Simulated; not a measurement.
**K: how the settings move a single-point run**

How sensitive is a single-point run of K to its settings? A reference run comes first, then one run with altered input.

Computed with an electronic-structure code (reference: DFT, r2SCAN, PAW with the program's default frozen-core files, scalar-relativistic, unless a step's input says otherwise).

1 further run of the same task is left out (set aside as unsound or not needed).

**1. Starting point**

Symmetry: Fm-3m, No. 225, cubic system. The conventional cell has a = 6.692 Å, b = 6.692 Å, c = 6.692 Å, α = 90.00°, β = 90.00°, γ = 90.00°.

Structure file:

```cif
data_structure
_symmetry_space_group_name_H-M 'P 1'
_symmetry_Int_Tables_number 1
_cell_length_a 4.7320
_cell_length_b 4.7320
_cell_length_c 4.7320
_cell_angle_alpha 60.000
_cell_angle_beta 60.000
_cell_angle_gamma 60.000
_cell_volume 74.92
loop_
_atom_site_label
_atom_site_type_symbol
_atom_site_fract_x
_atom_site_fract_y
_atom_site_fract_z
_atom_site_occupancy
K1 K 0.00000 0.00000 0.00000 1
```

**2. The reference run**

The input, input.yaml:

```yaml
crystal:
  lattice:
    - [0.0, 3.3460310793, 3.3460310793]
    - [3.3460310793, 0.0, 3.3460310793]
    - [3.3460310793, 3.3460310793, 0.0]
  atoms:
    - { symbol: K, position: [0.0, 0.0, 0.0] }
kpoints:
  mp_grid: { grid: [11, 11, 11] }
scf:
  occupations: { method: fermi_dirac, width: 0.05 }
hamiltonian:
  xc: r2scan
  pseudopotentials: { kind: paw }
output:
  forces: true
  stress: true
  eigenvalues: true
  efg: { contact_densities: true }
```

On the command line:

```
$ dft run input.yaml --threads 1 --pin off --max-ram 2048MiB --backend cpu --events-out ev --progress --plain --runs-dir out
```

The main lines of its log:

```text
[...]
Basis set: ecut = 500 eV, 1917 PW (Γ), exchange–correlation on 144×144×144 points (64 copies of the dense FFT grid, shifted against one another)
[...]
k-points: 56 of 1331
[...]
SCF iter   1: F=—  HF=-1542.479584 eV  |F-HF|=—  |Δ(HF+E_count)|=         —  Δρ=2.21e-3  dr2=1.35e-3  dr2_τ=1.34e-4  ethr=1.77e-3  ⟨swp⟩=5.4  Hψ=3939  notcnv=0
preconditioner: auto → Kerker (q_TF=auto, 1.916 Å⁻¹)  [metal: Δε(μ)=0.084 eV  Ē_g=4.430 eV  σ=0.050 eV  W_gap=0.38  n_scr=14 (ndim 8)  ℏωp=4.3 eV  f_vac=0.000  D(μ)=0.83/eV (n_scr^D=0)]
SCF iter   2: F=—  HF=-1542.479399 eV  |F-HF|=—  |Δ(HF+E_count)|=   1.86e-4  Δρ=1.11e-3  dr2=3.58e-4  dr2_τ=1.90e-5  ethr=1.50e-5  ⟨swp⟩=2.6  Hψ=1406  notcnv=0
[...]
SCF iter   5: F=—  HF=-1542.479874 eV  |F-HF|=—  |Δ(HF+E_count)|=   1.88e-6  Δρ=1.54e-5  dr2=3.24e-7  dr2_τ=1.04e-8  ethr=9.88e-8  ⟨swp⟩=2.6  Hψ=706  notcnv=0
SCF iter   6: F=-1542.479874 eV  HF=-1542.479874 eV  |F-HF|=1.10e-8  |Δ(HF+E_count)|=   4.95e-8  Δρ=2.77e-6  dr2=9.26e-9  dr2_τ=2.31e-10  ethr=1.11e-9  ⟨swp⟩=5.8  Hψ=2851  notcnv=0
[...]
SCF converged after 6 iterations
Free energy (F): -1542.479874 eV
[...]
E sigma→0 (E₀):  -1542.476548 eV
[...]
Fermi energy:    1.754524 eV
[...]
  P = ⅓ Tr σ = 0.0898 GPa (0.898 kbar)
[...]
```

Run time: 3.8 s. Hardware: 1 thread of Intel Xeon Platinum 8488C (Sapphire Rapids), shared host.

**3. Changed: chi_scale 0.1, xc_grid 4**

Changes to input.yaml since step 2:

```diff
@@ -11,2 +11,3 @@
   occupations: { method: fermi_dirac, width: 0.05 }
+  initial_density: { chi_scale: 0.1 }
 hamiltonian:
@@ -19 +20,3 @@
   efg: { contact_densities: true }
+basis:
+  xc_grid: 4
```

On the command line:

```
$ dft run input.yaml --threads 1 --pin off --max-ram 2048MiB --backend cpu --events-out ev --progress --plain --runs-dir out
```

The log of the run (excerpt; [...] marks lines left out):

```text
[...]
Pseudopotentials: kind: paw
Pseudopotential: K, paw, valence charge 9, recommended cutoff 500 eV (meta_gga)
Functional definition: r2SCAN
[...]
Crystal: 1 atoms, lattice volume = 74.924 Å³
Basis set: ecut = 500 eV, 1917 PW (Γ), exchange–correlation on 144×144×144 points (64 copies of the dense FFT grid, shifted against one another)
Bands: 9, of which v1, the nominal top of the filled ones, is band 5 counted from 1 (4 counted from 0)
Symmetry: 48 space group operations
Space group: Fm-3m (ITA 225), of the structure as read, at distance tolerance 4.2e-5 Å
k-points: 56 of 1331
[...]
SCF iter   1: F=—  HF=-1542.474667 eV  |F-HF|=—  |Δ(HF+E_count)|=         —  Δρ=4.49e-3  dr2=2.61e-2  dr2_τ=5.64e-4  ethr=2.97e-4  ⟨swp⟩=1.0  Hψ=4834  notcnv=0
[...]
SCF iter   7: F=-1542.479874 eV  HF=-1542.479874 eV  |F-HF|=7.34e-8  |Δ(HF+E_count)|=   1.92e-7  Δρ=4.92e-6  dr2=3.89e-8  dr2_τ=6.58e-10  ethr=1.11e-9  ⟨swp⟩=6.5  Hψ=3070  notcnv=0
[...]
SCF converged after 7 iterations
Free energy (F): -1542.479874 eV
[...]
E sigma→0 (E₀):  -1542.476548 eV
Entropy (-TS):   -0.006653 eV (-6.653 meV/atom)
Fermi energy:    1.754555 eV
[...]
--- Forces (eV/Å), atoms counted from 1 ---
  atom   1  K     -0.00000000     0.00000000    -0.00000000
[...]
--- Stress (GPa, compression-positive) ---
        0.089782       0.000000      -0.000000
       -0.000000       0.089782       0.000000
        0.000000       0.000000       0.089782
  P = ⅓ Tr σ = 0.0898 GPa (0.898 kbar)
--- PAW observables at the nuclei: V_zz in 10²¹ V/m², potentials from the cell's mean, atoms counted from 1 ---
  atom   1  K  V_zz =    +0.000000   η = 0.0000   by run symmetry: forbidden
            electrostatic potential = -2057.740352 V   contact ρ = 34726.410492 e/Å³
--- Band table (eV; the first three rows and the last of 56) ---
  k-point 0: bands = ["-31.8510", "-14.5247", "-14.5247", "-14.5247", "-0.5443", "6.3765", "6.3765", "6.3765", "7.6911"]
[...]
```

Wall time 4.1 s (1 thread of Intel Xeon Platinum 8488C (Sapphire Rapids), shared host).

Same state: the changed start leaves the energy within 0.5 meV/atom. Cost: 7 SCF cycles against 6.

**4. All runs together**

```
                        run     ending  energy change  pressure (GPa)  gap (eV)  force (eV/Å)  cycles   time
                  reference  converged              0             0.1      0.00          0.00       6  3.8 s
1: chi_scale 0.1, xc_grid 4  converged   0.0 meV/atom             0.1      0.00          0.00       7  4.1 s
```

Residual by cycle in the longest SCF loop of each run; runs are numbered as in the table. The quantity is the density residual dr2, in eV.

```
cycle  reference    run 1
    1    0.00135   0.0261
    2     3.6e-4   0.0125
    3     4.8e-5  0.00146
    4     8.9e-6   2.9e-5
    5     3.2e-7   2.8e-6
    6     9.3e-9   5.0e-7
    7          -   3.9e-8
```

**Reading.** With the changed start the energy agrees within 0.5 meV/atom. Cost: 7 SCF cycles against 6.
